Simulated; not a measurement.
# PC2: what a guessed cell relaxes into, part 2 of 3

The task: take a trial cell of PC2 to zero force and stress.

DFT PBE, scalar-relativistic, plane waves, PAW.

## (4) Rough relaxation on the coarse mesh

Input file input.yaml:

```yaml
crystal:
  lattice:
    - [3.4188679, 0.0, 0.0]
    - [-1.70943395, 2.96082646, 0.0]
    - [0.0, 0.0, 4.70291774]
  atoms:
    - { symbol: P, position: [0.0, 0.0, 0.0] }
    - { symbol: C, position: [0.33333333, 0.66666667, 0.25832325] }
    - { symbol: C, position: [0.66666667, 0.33333333, 0.74167675] }
basis:
  ecutwfc: 420
kpoints:
  mp_grid: { grid: [6, 6, 4] }
hamiltonian:
  xc: pbe
scf:
  occupations: { method: gaussian, width: 0.1 }
  lower_state_search: "off"
output:
  forces: true
  stress: true
  eigenvalues: true
relax:
  adjacent_minimum: "off"
  f_tol: 0.04
  max_steps: 70
  cell: { stress_tol: 0.4 }
```

Started as:

```sh
$ dft run input.yaml --threads 1 --pin off --max-ram 2560MiB --backend cpu --events-out ev --progress --plain --runs-dir out
```

The program printed:

```text
Warning: RAYON_NUM_THREADS=1 ignored (pool sized by the plan → 1); use --threads N
Engine: dft, aarch64-unknown-linux-gnu
[... 4 set-up lines as earlier in the session ...]
  parameter kappa = 0.804
  parameter beta = 0.06672455060314922
  exchange = pbe_x(kappa = kappa, mu = beta*pi^2/3)
  correlation = pbe_c(beta = beta)
Crystal: 3 atoms, lattice volume = 47.606 Å³
Basis set: ecut = 420 eV, 915 PW (Γ), exchange–correlation on 48×48×64 points (8 copies of the dense FFT grid, shifted against one another)
Bands: 11, of which v1, the nominal top of the filled ones, is band 7 counted from 1 (6 counted from 0)
[... 2 set-up lines as earlier in the session ...]
k-points: 24 of 144
Non-local potential: P, projectors of the file, l = 0: 2, l = 1: 2, l = 2: 2
Non-local potential: C, projectors of the file, l = 0: 2, l = 1: 2, l = 2: 1
PAW form: soft (Blöchl's): semilocal exchange-correlation on the pseudo side does not see the compensation charge
PAW one-centre angular grid: P, 110 points (default); XC on 64 Gauss nodes
PAW one-centre angular grid: C, 110 points (default); XC on 64 Gauss nodes
Initial density: superposition of atomic densities (neutral atoms: chi_scale 0, normalization atom), corrected by the library's trained network
Initial wavefunctions: pseudopotential atomic-orbital guess
Functional: x = pbe(κ = 0.804, μ = 0.2195149727645171), c = pbe(β = 0.06672455060314922)
SCF iter   1: F=—  HF=-1248.454085 eV  |F-HF|=—  |Δ(HF+E_count)|=         —  Δρ=5.65e-3  dr2=6.91e-3  ethr=1.77e-3  ⟨swp⟩=6.3  Hψ=1818  notcnv=0
preconditioner: auto → none  [insulator: Δε(μ)=0.190 eV  Ē_g=8.434 eV  σ=0.100 eV  W_gap=0.82  n_scr=8 (ndim 8)  ℏωp=19.4 eV  f_vac=0.000  D(μ)=0.73/eV (n_scr^D=2)  ε∞_Penn≈6.3]
SCF iter   2: F=—  HF=-1248.453774 eV  |F-HF|=—  |Δ(HF+E_count)|=   3.12e-4  Δρ=2.72e-3  dr2=1.43e-3  ethr=5.31e-5  ⟨swp⟩=2.1  Hψ=556  notcnv=0  defer=1
SCF iter   3: F=—  HF=-1248.454243 eV  |F-HF|=—  |Δ(HF+E_count)|=   4.69e-4  Δρ=5.26e-4  dr2=1.96e-4  ethr=1.10e-5  ⟨swp⟩=2.7  Hψ=409  notcnv=0  defer=1
SCF iter   4: F=—  HF=-1248.454203 eV  |F-HF|=—  |Δ(HF+E_count)|=   3.92e-5  Δρ=1.10e-4  dr2=4.13e-6  ethr=1.51e-6  ⟨swp⟩=2.6  Hψ=376  notcnv=0  defer=1
SCF iter   5: F=—  HF=-1248.454198 eV  |F-HF|=—  |Δ(HF+E_count)|=   5.54e-6  Δρ=2.71e-5  dr2=1.76e-7  ethr=3.18e-8  ⟨swp⟩=2.2  Hψ=416  notcnv=0  defer=1
SCF iter   6: F=-1248.454198 eV  HF=-1248.454198 eV  |F-HF|=1.69e-8  |Δ(HF+E_count)|=   4.52e-7  Δρ=7.70e-6  dr2=2.68e-8  ethr=7.69e-10  ⟨swp⟩=7.7  Hψ=1512  notcnv=0
SCF 1 converged in 6 iterations: F = -1248.454198 eV  dr2 = 2.68e-8
relax step   1: F+E_penalty+E_count = -1248.45419829 eV  Δ(F+E_penalty+E_count) = +0.000e0 eV  max|allowed force component| = 2.157e0 eV/Å  Δτ_max = 0.0000 Å  P = -29.450 GPa  Ω = 47.606 Å³  (6 SCF iters, dr2 threshold 1.00e-7 eV, accepted)
Crystal: 3 atoms, lattice volume = 41.150 Å³
Basis set: ecut = 420 eV, 795 PW (Γ), exchange–correlation on 48×48×64 points (8 copies of the dense FFT grid, shifted against one another)
Initial density: handed on by an earlier stage of this run
Initial wavefunctions: those handed on with the density
iter 1 solved again at ethr=1.30e-3 eV; its pass at ethr=3.10e-3 eV (dr2=1.68e-1 eV) is discarded
SCF iter   1: F=—  HF=-1250.108100 eV  |F-HF|=—  |Δ(HF+E_count)|=         —  Δρ=2.05e-2  dr2=1.69e-1  ethr=1.30e-3  ⟨swp⟩=1.0  Hψ=2318  notcnv=0
preconditioner: auto → none  [metal: Δε(μ)=0.095 eV  Ē_g=9.668 eV  σ=0.100 eV  W_gap=0.43  n_scr=8 (ndim 8)  ℏωp=20.9 eV  f_vac=0.000  D(μ)=1.38/eV (n_scr^D=8)]
SCF iter   2: F=—  HF=-1250.067416 eV  |F-HF|=—  |Δ(HF+E_count)|=   4.07e-2  Δρ=6.89e-3  dr2=1.70e-2  ethr=1.30e-3  ⟨swp⟩=2.9  Hψ=479  notcnv=0
SCF iter   3: F=—  HF=-1250.064481 eV  |F-HF|=—  |Δ(HF+E_count)|=   2.93e-3  Δρ=1.19e-3  dr2=4.12e-4  ethr=1.31e-4  ⟨swp⟩=2.5  Hψ=402  notcnv=0
SCF iter   4: F=—  HF=-1250.064502 eV  |F-HF|=—  |Δ(HF+E_count)|=   2.09e-5  Δρ=4.03e-4  dr2=4.00e-5  ethr=3.17e-6  ⟨swp⟩=2.4  Hψ=388  notcnv=0
SCF iter   5: F=—  HF=-1250.064513 eV  |F-HF|=—  |Δ(HF+E_count)|=   1.04e-5  Δρ=3.42e-5  dr2=2.38e-7  ethr=3.08e-7  ⟨swp⟩=2.5  Hψ=423  notcnv=0
SCF iter   6: F=-1250.064513 eV  HF=-1250.064513 eV  |F-HF|=3.23e-9  |Δ(HF+E_count)|=   1.77e-7  Δρ=3.97e-6  dr2=4.78e-9  ethr=1.83e-9  ⟨swp⟩=4.8  Hψ=1455  notcnv=0
SCF 2 converged in 6 iterations: F = -1250.064513 eV  dr2 = 4.78e-9
relax step   2: F+E_penalty+E_count = -1250.06451299 eV  Δ(F+E_penalty+E_count) = -1.610e0 eV  max|allowed force component| = 1.848e0 eV/Å  Δτ_max = 0.1028 Å  P = -28.615 GPa  Ω = 41.150 Å³  energy of the carried Pulay correction = +7.707e-3 eV  (6 SCF iters, dr2 threshold 3.00e-7 eV, accepted)
Crystal: 3 atoms, lattice volume = 35.885 Å³
Basis set: ecut = 420 eV, 699 PW (Γ), exchange–correlation on 48×48×64 points (8 copies of the dense FFT grid, shifted against one another)
iter 1 solved again at ethr=2.02e-3 eV; its pass at ethr=3.10e-3 eV (dr2=2.63e-1 eV) is discarded
SCF iter   1: F=—  HF=-1251.288711 eV  |F-HF|=—  |Δ(HF+E_count)|=         —  Δρ=2.97e-2  dr2=2.64e-1  ethr=2.02e-3  ⟨swp⟩=1.0  Hψ=2382  notcnv=0
preconditioner: auto → none  [metal: Δε(μ)=0.039 eV  Ē_g=11.176 eV  σ=0.100 eV  W_gap=0.22  n_scr=2 (ndim 8)  ℏωp=22.3 eV  f_vac=0.000  D(μ)=2.90/eV (n_scr^D=34)]
SCF iter   2: F=—  HF=-1251.212552 eV  |F-HF|=—  |Δ(HF+E_count)|=   7.62e-2  Δρ=8.37e-3  dr2=1.97e-2  ethr=2.02e-3  ⟨swp⟩=2.8  Hψ=507  notcnv=0
SCF iter   3: F=—  HF=-1251.208943 eV  |F-HF|=—  |Δ(HF+E_count)|=   3.61e-3  Δρ=2.69e-3  dr2=1.67e-3  ethr=1.51e-4  ⟨swp⟩=2.5  Hψ=457  notcnv=0
SCF iter   4: F=—  HF=-1251.208822 eV  |F-HF|=—  |Δ(HF+E_count)|=   1.20e-4  Δρ=7.42e-4  dr2=9.07e-5  ethr=1.29e-5  ⟨swp⟩=2.2  Hψ=386  notcnv=0
SCF iter   5: F=—  HF=-1251.208859 eV  |F-HF|=—  |Δ(HF+E_count)|=   3.63e-5  Δρ=5.71e-5  dr2=5.52e-7  ethr=6.98e-7  ⟨swp⟩=1.9  Hψ=403  notcnv=0
SCF iter   6: F=-1251.208859 eV  HF=-1251.208859 eV  |F-HF|=2.28e-8  |Δ(HF+E_count)|=   5.08e-7  Δρ=9.91e-6  dr2=1.52e-8  ethr=2.31e-9  ⟨swp⟩=8.2  Hψ=1545  notcnv=0
SCF 3 converged in 6 iterations: F = -1251.208859 eV  dr2 = 1.52e-8
relax step   3: F+E_penalty+E_count = -1251.20885917 eV  Δ(F+E_penalty+E_count) = -1.144e0 eV  max|allowed force component| = 9.075e-1 eV/Å  Δτ_max = 0.1141 Å  P = -19.295 GPa  Ω = 35.885 Å³  energy of the carried Pulay correction = +1.488e-2 eV  (6 SCF iters, dr2 threshold 3.00e-7 eV, accepted)
[... from here on, the SCF cycles and remarks between the steps are left out ...]
relax step   4: F+E_penalty+E_count = -1251.51331824 eV  Δ(F+E_penalty+E_count) = -3.045e-1 eV  max|allowed force component| = 6.273e-1 eV/Å  Δτ_max = 0.0536 Å  P = +6.200 GPa  Ω = 30.798 Å³  energy of the carried Pulay correction = +2.272e-2 eV  (6 SCF iters, dr2 threshold 3.00e-7 eV, accepted)
relax step   5: F+E_penalty+E_count = -1251.64670593 eV  Δ(F+E_penalty+E_count) = -1.334e-1 eV  max|allowed force component| = 5.455e-1 eV/Å  Δτ_max = 0.0874 Å  P = -3.199 GPa  Ω = 30.021 Å³  energy of the carried Pulay correction = +2.401e-2 eV  (6 SCF iters, dr2 threshold 3.00e-7 eV, accepted)
relax step   6: F+E_penalty+E_count = -1251.83378031 eV  Δ(F+E_penalty+E_count) = -1.871e-1 eV  max|allowed force component| = 4.500e-1 eV/Å  Δτ_max = 0.1174 Å  P = -3.750 GPa  Ω = 27.895 Å³  energy of the carried Pulay correction = +2.767e-2 eV  (6 SCF iters, dr2 threshold 3.00e-7 eV, accepted)
relax step   7: F+E_penalty+E_count = -1251.88941845 eV  Δ(F+E_penalty+E_count) = -5.564e-2 eV  max|allowed force component| = 1.274e-1 eV/Å  Δτ_max = 0.1291 Å  P = +1.973 GPa  Ω = 25.595 Å³  energy of the carried Pulay correction = +3.186e-2 eV  (6 SCF iters, dr2 threshold 3.00e-7 eV, accepted)
relax step   8: F+E_penalty+E_count = -1251.89243040 eV  Δ(F+E_penalty+E_count) = -3.012e-3 eV  max|allowed force component| = 1.134e-2 eV/Å  Δτ_max = 0.0013 Å  P = +0.019 GPa  Ω = 25.839 Å³  energy of the carried Pulay correction = +3.140e-2 eV  (6 SCF iters, dr2 threshold 3.00e-7 eV, accepted)
relax step   9: F+E_penalty+E_count = -1251.89247741 eV  Δ(F+E_penalty+E_count) = -4.702e-5 eV  max|allowed force component| = 3.316e-2 eV/Å  Δτ_max = 0.0009 Å  P = +0.460 GPa  Ω = 25.846 Å³  energy of the carried Pulay correction = +3.139e-2 eV  (6 SCF iters, dr2 threshold 3.00e-7 eV, accepted)
relax step  10: F+E_penalty+E_count = -1251.89320459 eV  Δ(F+E_penalty+E_count) = -7.272e-4 eV  max|allowed force component| = 1.436e-2 eV/Å  Δτ_max = 0.0042 Å  P = +0.291 GPa  Ω = 25.883 Å³  energy of the carried Pulay correction = +3.132e-2 eV  (6 SCF iters, dr2 threshold 3.00e-7 eV, accepted)
relax step  11: F+E_penalty+E_count = -1251.89341447 eV  Δ(F+E_penalty+E_count) = -2.099e-4 eV  max|allowed force component| = 4.404e-2 eV/Å  Δτ_max = 0.0048 Å  P = +0.012 GPa  Ω = 25.977 Å³  energy of the carried Pulay correction = +3.114e-2 eV  (6 SCF iters, dr2 threshold 3.00e-7 eV, accepted)
relax step  12: F+E_penalty+E_count = -1251.89391028 eV  Δ(F+E_penalty+E_count) = -4.958e-4 eV  max|allowed force component| = 1.241e-2 eV/Å  Δτ_max = 0.0266 Å  P = -0.104 GPa  Ω = 26.274 Å³  energy of the carried Pulay correction = +3.059e-2 eV  (6 SCF iters, dr2 threshold 1.21e-7 eV, accepted)
relax step  13: F+E_penalty+E_count = -1251.88775089 eV  Δ(F+E_penalty+E_count) = +6.159e-3 eV  max|allowed force component| = 1.245e-2 eV/Å  Δτ_max = 0.0000 Å  P = -0.365 GPa  Ω = 26.274 Å³  stress off target by 5.15e-1 GPa  SCF on the basis re-selected at this cell (its energy is not comparable with the rows above)  (6 SCF iters)
relax step  14: F+E_penalty+E_count = -1251.88831827 eV  Δ(F+E_penalty+E_count) = -5.674e-4 eV  max|allowed force component| = 9.839e-3 eV/Å  Δτ_max = 0.0129 Å  P = +0.197 GPa  Ω = 26.067 Å³  energy of the carried Pulay correction = +5.047e-4 eV  (6 SCF iters, dr2 threshold 3.00e-7 eV, accepted)
iter 1 solved again at ethr=3.29e-7 eV; its pass at ethr=3.10e-3 eV (dr2=4.27e-5 eV) is discarded
SCF iter   1: F=—  HF=-1251.888045 eV  |F-HF|=—  |Δ(HF+E_count)|=         —  Δρ=2.42e-5  dr2=2.16e-8  ethr=3.29e-7  ⟨swp⟩=3.0  Hψ=2574  notcnv=0
eigensolver tolerance schedule: the retry pair's looser diagonalisation over-reported the residual by 1981.10 of it (diagonalisation noise at 0.27 of the residual, at the tolerance the schedule requests for it); recorded, not acted on — ethr = c·dr2/N_el stays at c = 1.0e-1
preconditioner: auto → none  [insulator: Δε(μ)=0.103 eV  Ē_g=12.792 eV  σ=0.100 eV  W_gap=0.52  n_scr=2 (ndim 8)  ℏωp=26.2 eV  f_vac=0.000  D(μ)=1.34/eV (n_scr^D=8)  ε∞_Penn≈5.2]
SCF iter   2: F=—  HF=-1251.888033 eV  |F-HF|=—  |Δ(HF+E_count)|=   1.21e-5  Δρ=1.19e-5  dr2=4.10e-9  ethr=1.66e-10  ⟨swp⟩=2.1  Hψ=434  notcnv=0
iter 3 did not close the SCF: its close was put off for the readings that it lacked (scf_convergence_deferred on its scf_iter line)
SCF iter   3: F=-1251.888033 eV  HF=-1251.888033 eV  |F-HF|=4.06e-10  |Δ(HF+E_count)|=   2.16e-8  Δρ=1.62e-6  dr2=8.36e-11  ethr=3.16e-11  ⟨swp⟩=2.0  Hψ=416  notcnv=0
iter 4 did not close the SCF: its close was put off for the readings that it lacked (scf_convergence_deferred on its scf_iter line)
SCF iter   4: F=-1251.888033 eV  HF=-1251.888033 eV  |F-HF|=9.09e-13  |Δ(HF+E_count)|=  4.29e-10  Δρ=1.20e-7  dr2=1.65e-12  ethr=1.00e-12  ⟨swp⟩=2.1  Hψ=420  notcnv=0
iter 5 did not close the SCF: its close was put off for the readings that it lacked (scf_convergence_deferred on its scf_iter line)
SCF iter   5: F=-1251.888033 eV  HF=-1251.888033 eV  |F-HF|=6.82e-13  |Δ(HF+E_count)|=  1.59e-12  Δρ=4.10e-8  dr2=5.01e-13  ethr=1.00e-12  ⟨swp⟩=1.0  Hψ=264  notcnv=0
iter 6 did not close the SCF: its close was put off for the readings that it lacked (scf_convergence_deferred on its scf_iter line)
SCF iter   6: F=-1251.888033 eV  HF=-1251.888033 eV  |F-HF|=2.27e-13  |Δ(HF+E_count)|=  6.82e-13  Δρ=1.18e-8  dr2=1.48e-14  ethr=1.00e-12  ⟨swp⟩=1.0  Hψ=264  notcnv=0
SCF iter   7: F=-1251.888033 eV  HF=-1251.888033 eV  |F-HF|=2.27e-13  |Δ(HF+E_count)|=  2.27e-13  Δρ=2.31e-9  dr2=2.21e-15  ethr=1.00e-12  ⟨swp⟩=1.1  Hψ=676  notcnv=0
SCF 15 converged in 7 iterations: F = -1251.888033 eV  dr2 = 2.21e-15
relax step  15: F+E_penalty+E_count = -1251.88803300 eV  Δ(F+E_penalty+E_count) = +2.853e-4 eV  max|allowed force component| = 9.762e-3 eV/Å  Δτ_max = 0.0000 Å  P = +0.181 GPa  Ω = 26.067 Å³  stress off target by 3.71e-1 GPa  SCF on the basis re-selected at this cell (its energy is not comparable with the rows above)  (7 SCF iters)
basis re-selected at this cell: Δ(F+E_penalty+E_count) = +2.853e-4 eV, ΔP = -0.016 GPa vs the last step (what re-selecting the basis moved, of the pressure what is left beyond the Pulay correction that the steps carried, after the strain that the cell walked since its last selection, with what the two solves' SCF thresholds leave and, on support functions, any second-order correction that the steps lacked; it is no measure of the basis error at this ecutwfc). This SCF's stress stands 3.71e-1 GPa from its target on what of the cell is left free (relax.cell.stress_tol is 4.00e-1 GPa) and its largest allowed force component is 9.76e-3 eV/Å (relax.f_tol is 4.00e-2 eV/Å): within both
SCF converged after 7 iterations
Free energy (F): -1251.888033 eV
Harris-Foulkes:  -1251.888033 eV  (|F-HF|=2.27e-13)
Internal energy: -1251.881330 eV  (E = F + TS)
E sigma→0 (E₀):  -1251.884682 eV
Entropy (-TS):   -0.006703 eV (-2.234 meV/atom)
Fermi energy:    11.281888 eV
--- Per-component energies (eV) ---
  E_band       = 55.312876
  E_kinetic    = 246.636243
  E_local      = -147.247036  (includes V_loc(G=0)·N_el)
  E_nonlocal   = 86.887189
  E_hartree    = 34.089995
  E_xc         = -158.449837
  E_vxc        = -181.153840  (∫ρ·V_xc dr)
  E_paw        = -765.433770  (= ΣΔE_a)
  E_vpaw       = -17.989684  (= ΣTr[D̂ρ^β])
  E_aug_tail   = 0.000013  (compensation charges beyond the density's cutoff)
  E_ewald      = -548.364127
  E_smearing   = -0.006703  (= −TS)
  E_closure    = 0.000000  (closes the sum)
  Σ components = -1251.888033   (vs F -1251.888033, Δ=0.00e0)
--- Forces (eV/Å), atoms counted from 1 ---
  atom   1  P      0.00000000    -0.00000000     0.00000000
  atom   2  C      0.00000000     0.00000000    -0.00976150
  atom   3  C     -0.00000000    -0.00000000     0.00976150
  max |Σ_I F_I| component: 1.85e-17 eV/Å
--- Stress (GPa, compression-positive) ---
        0.086631       0.000000       0.000000
        0.000000       0.086631       0.000000
        0.000000       0.000000       0.371159
  P = ⅓ Tr σ = 0.1815 GPa (1.815 kbar)
--- Band table (eV; the first three rows and the last of 24) ---
  k-point 0: bands = ["-7.4190", "2.0993", "4.7760", "10.0549", "10.0549", "10.2891", "10.2891", "16.2165", "16.3783", "17.1204", "19.6297"]
  k-point 1: bands = ["-6.9933", "-0.5220", "8.0856", "10.1283", "10.1283", "10.5849", "10.5849", "15.2096", "16.6800", "17.3307", "18.4257"]
  k-point 2: bands = ["-6.3924", "-2.2079", "10.2239", "10.2239", "10.9101", "10.9101", "11.3186", "13.1991", "17.1036", "17.3966", "17.3966"]
  k-point 23: bands = ["-0.0658", "-0.0658", "0.3612", "4.6174", "4.6174", "4.8704", "14.4725", "14.4725", "19.8696", "21.3922", "22.8307"]
--- Relaxed structure (13 steps of the walk, 13 accepted, 2 SCFs on fresh bases) ---
  F+E_penalty+E_count = -1251.88803300 eV   max|allowed force component| = 9.762e-3 eV/Å   (the final SCF, on the basis selected at the relaxed cell)
  cell:  # Å, volume = 26.0667 Å³
    - [2.9107107488892354, 0.0, 3.8757935937713114e-33]
    - [-1.4553553744446177, 2.520749451606506, 5.008840673959392e-32]
    - [5.331454435245556e-33, 8.263754374630612e-32, 3.5526837598837604]
  atoms:
    - { symbol: P, position: [4.0916181697016655e-35, 2.1953375711693965e-34, 0.0] }
    - { symbol: C, position: [0.33333333333333337, 0.6666666666666667, 0.26705924731629593] }
    - { symbol: C, position: [0.6666666666666666, 0.33333333333333337, 0.7329407526837038] }
```

Wall time 14 s (1 thread of Arm Neoverse V2, shared host); peak memory 0.28 GiB.

Step by step:

```
step  energy from step 1 (eV/cell)  largest force component (eV/Å)  pressure (GPa)  volume (Å³)
   1                        0.0000                          2.1575          -29.45        47.61
   2                       -1.6103                          1.8482          -28.61        41.15
   3                       -2.7547                          0.9075          -19.30        35.88
   4                       -3.0591                          0.6273            6.20        30.80
   5                       -3.1925                          0.5455           -3.20        30.02
   6                       -3.3796                          0.4500           -3.75        27.89
   7                       -3.4352                          0.1274            1.97        25.59
   8                       -3.4382                          0.0113            0.02        25.84
   9                       -3.4383                          0.0332            0.46        25.85
  10                       -3.4390                          0.0144            0.29        25.88
  11                       -3.4392                          0.0440            0.01        25.98
  12                       -3.4397                          0.0124           -0.10        26.27
  13                       -3.4336                          0.0125           -0.36        26.27
  14                       -3.4341                          0.0098            0.20        26.07
  15                       -3.4338                          0.0098            0.18        26.07
```

Step 1 is the start. Steps 13, 15 each repeat the geometry before them on a plane-wave basis chosen anew, so the energy can jump there without any move.

|  | before | after | change |
| --- | --- | --- | --- |
| a (Å) | 3.419 | 2.911 | -14.9 % |
| b (Å) | 3.419 | 2.911 | -14.9 % |
| c (Å) | 4.703 | 3.553 | -24.5 % |
| volume (Å³/atom) | 15.87 | 8.69 | -45.2 % |
| shortest distance (Å) | 2.318 | 1.930 | -16.7 % |
| space group (0.01 Å) | P-3m1 | P-3m1 | same |

The run keeps the 12 symmetry operations of the start, so it could not have lowered the symmetry.

## (5) Another rough relaxation

The end of the coarse run is made exact in the group found at a tolerance of 0.06 Å and reduced to its primitive cell.

Input file input.yaml:

```yaml
crystal:
  lattice:
    - [2.9107107489, 0.0, 0.0]
    - [-1.4553553744, 2.5207494516, 0.0]
    - [0.0, 0.0, 3.5526837599]
  atoms:
    - { symbol: P, position: [0.0, 0.0, 0.0] }
    - { symbol: C, position: [0.3333333333, 0.6666666667, 0.2670592473] }
    - { symbol: C, position: [0.6666666667, 0.3333333333, 0.7329407527] }
basis:
  ecutwfc: 420
kpoints:
  mp_grid: { grid: [6, 6, 6] }
hamiltonian:
  xc: pbe
scf:
  occupations: { method: gaussian, width: 0.1 }
  lower_state_search: "off"
output:
  forces: true
  stress: true
  eigenvalues: true
relax:
  adjacent_minimum: "off"
  f_tol: 0.04
  max_steps: 70
  cell: { stress_tol: 0.4 }
```

Started as:

```sh
$ dft run input.yaml --threads 1 --pin off --max-ram 2560MiB --backend cpu --events-out ev --progress --plain --runs-dir out
```

The program printed, shortened:

```text
[...]
relax step   8: F+E_penalty+E_count = -1251.97802694 eV  Δ(F+E_penalty+E_count) = +2.362e-3 eV  max|allowed force component| = 2.882e-3 eV/Å  Δτ_max = 0.0000 Å  P = -0.089 GPa  Ω = 24.936 Å³  stress off target by 2.16e-1 GPa  SCF on the basis re-selected at this cell (its energy is not [...]
SCF converged after 6 iterations
Free energy (F): -1251.978027 eV
[...]
E sigma→0 (E₀):  -1251.975708 eV
[...]
  cell:  # Å, volume = 24.9360 Å³
    - [2.8903211520436436, -2.8665392694120984e-11, -1.3745200017354947e-17]
    - [-1.445160575996997, 2.503091542779633, 1.0308900013026046e-17]
    - [-1.6776778282315442e-17, 4.843038728908864e-18, 3.446703748213773]
  atoms:
    - { symbol: P, position: [-4.381112484048025e-34, -1.3460071932798523e-34, 0.0] }
    - { symbol: C, position: [0.3333333333333333, 0.6666666666666667, 0.28810583104213633] }
    - { symbol: C, position: [0.6666666666666667, 0.33333333333333337, 0.7118941689578636] }
```

Wall time 6.9 s (1 thread of Arm Neoverse V2, shared host); peak memory 0.27 GiB.

## (6) Spin check on a coarse mesh

Input file input.yaml:

```yaml
crystal:
  lattice:
    - [2.890321152, 0.0, 0.0]
    - [-1.445160576, 2.5030915428, 0.0]
    - [0.0, 0.0, 3.4467037482]
  atoms:
    - { symbol: P, position: [0.0, 0.0, 0.0] }
    - { symbol: C, position: [0.3333333333, 0.6666666667, 0.288105831], spin: 1.0 }
    - { symbol: C, position: [0.6666666667, 0.3333333333, 0.711894169], spin: 1.0 }
basis:
  ecutwfc: 420
kpoints:
  mp_grid: { grid: [6, 6, 6] }
hamiltonian:
  xc: pbe
scf:
  occupations: { method: gaussian, width: 0.1 }
  lower_state_search: "off"
output:
  forces: true
  stress: true
  eigenvalues: true
  populations: true
magnetization:
  spin_polarized: true
```

Started as:

```sh
$ dft run input.yaml --threads 1 --pin off --max-ram 2560MiB --backend cpu --events-out ev --progress --plain --runs-dir out
```

The program printed, shortened:

```text
[...]
SCF converged after 17 iterations
Magnetization: 0.0000 μB (6.5000 up, 6.5000 down)
Absolute magnetization: 0.0000 μB (∫|ρ↑−ρ↓|, with the PAW one-centre terms)
Spin contamination: 0.0000 ħ² per cell (⟨S²⟩ above its minimum at these occupations)
Per-site moments (μB) at R_I (Å): [(-1.2796080404750298e-7, 0.8010078543985859), (9.546241078582824e-8, 0.8010078543985859), (9.546241078720585e-8, 0.8010078543985859)]
[...]
       -0.000000      -0.000000      -0.215874
  P = ⅓ Tr σ = -0.0888 GPa (-0.888 kbar)
--- Band table (eV; the first three rows and the last of 68) ---
  k-point 0 ↑: bands = ["-6.8469", "3.0850", "5.1166", "10.8126", "10.8126", "11.3091", "11.3091", "17.3162", "17.4745", "18.0858", "20.6496", "20.6496"]
[...]
--- Löwdin populations: 3 sites ---
  site symbol       q [e]    m [muB]
     0      P      3.7822    -0.0000
     1      C      4.5203     0.0000
     2      C      4.5203     0.0000
  spilling = 0.013632 (of n_electrons = 13.000000)
```

Wall time 2.9 s (1 thread of Arm Neoverse V2, shared host); peak memory 0.26 GiB.

Site by site:

| atom | Löwdin electrons |
| --- | --- |
| P1 | 3.78 |
| C2 | 4.52 |
| C3 | 4.52 |

The Löwdin counts miss 0.18 of the 13 electrons, which the atomic orbitals do not span, so they are no charges.

The same cell is solved with trial moments on C. The largest site moment that stays is 0.00 μB and the cell's total 0.00 μB. The workflow keeps spin only above 0.25 μB on a site, so the next run goes without spin.

[end of part 2 of 3]
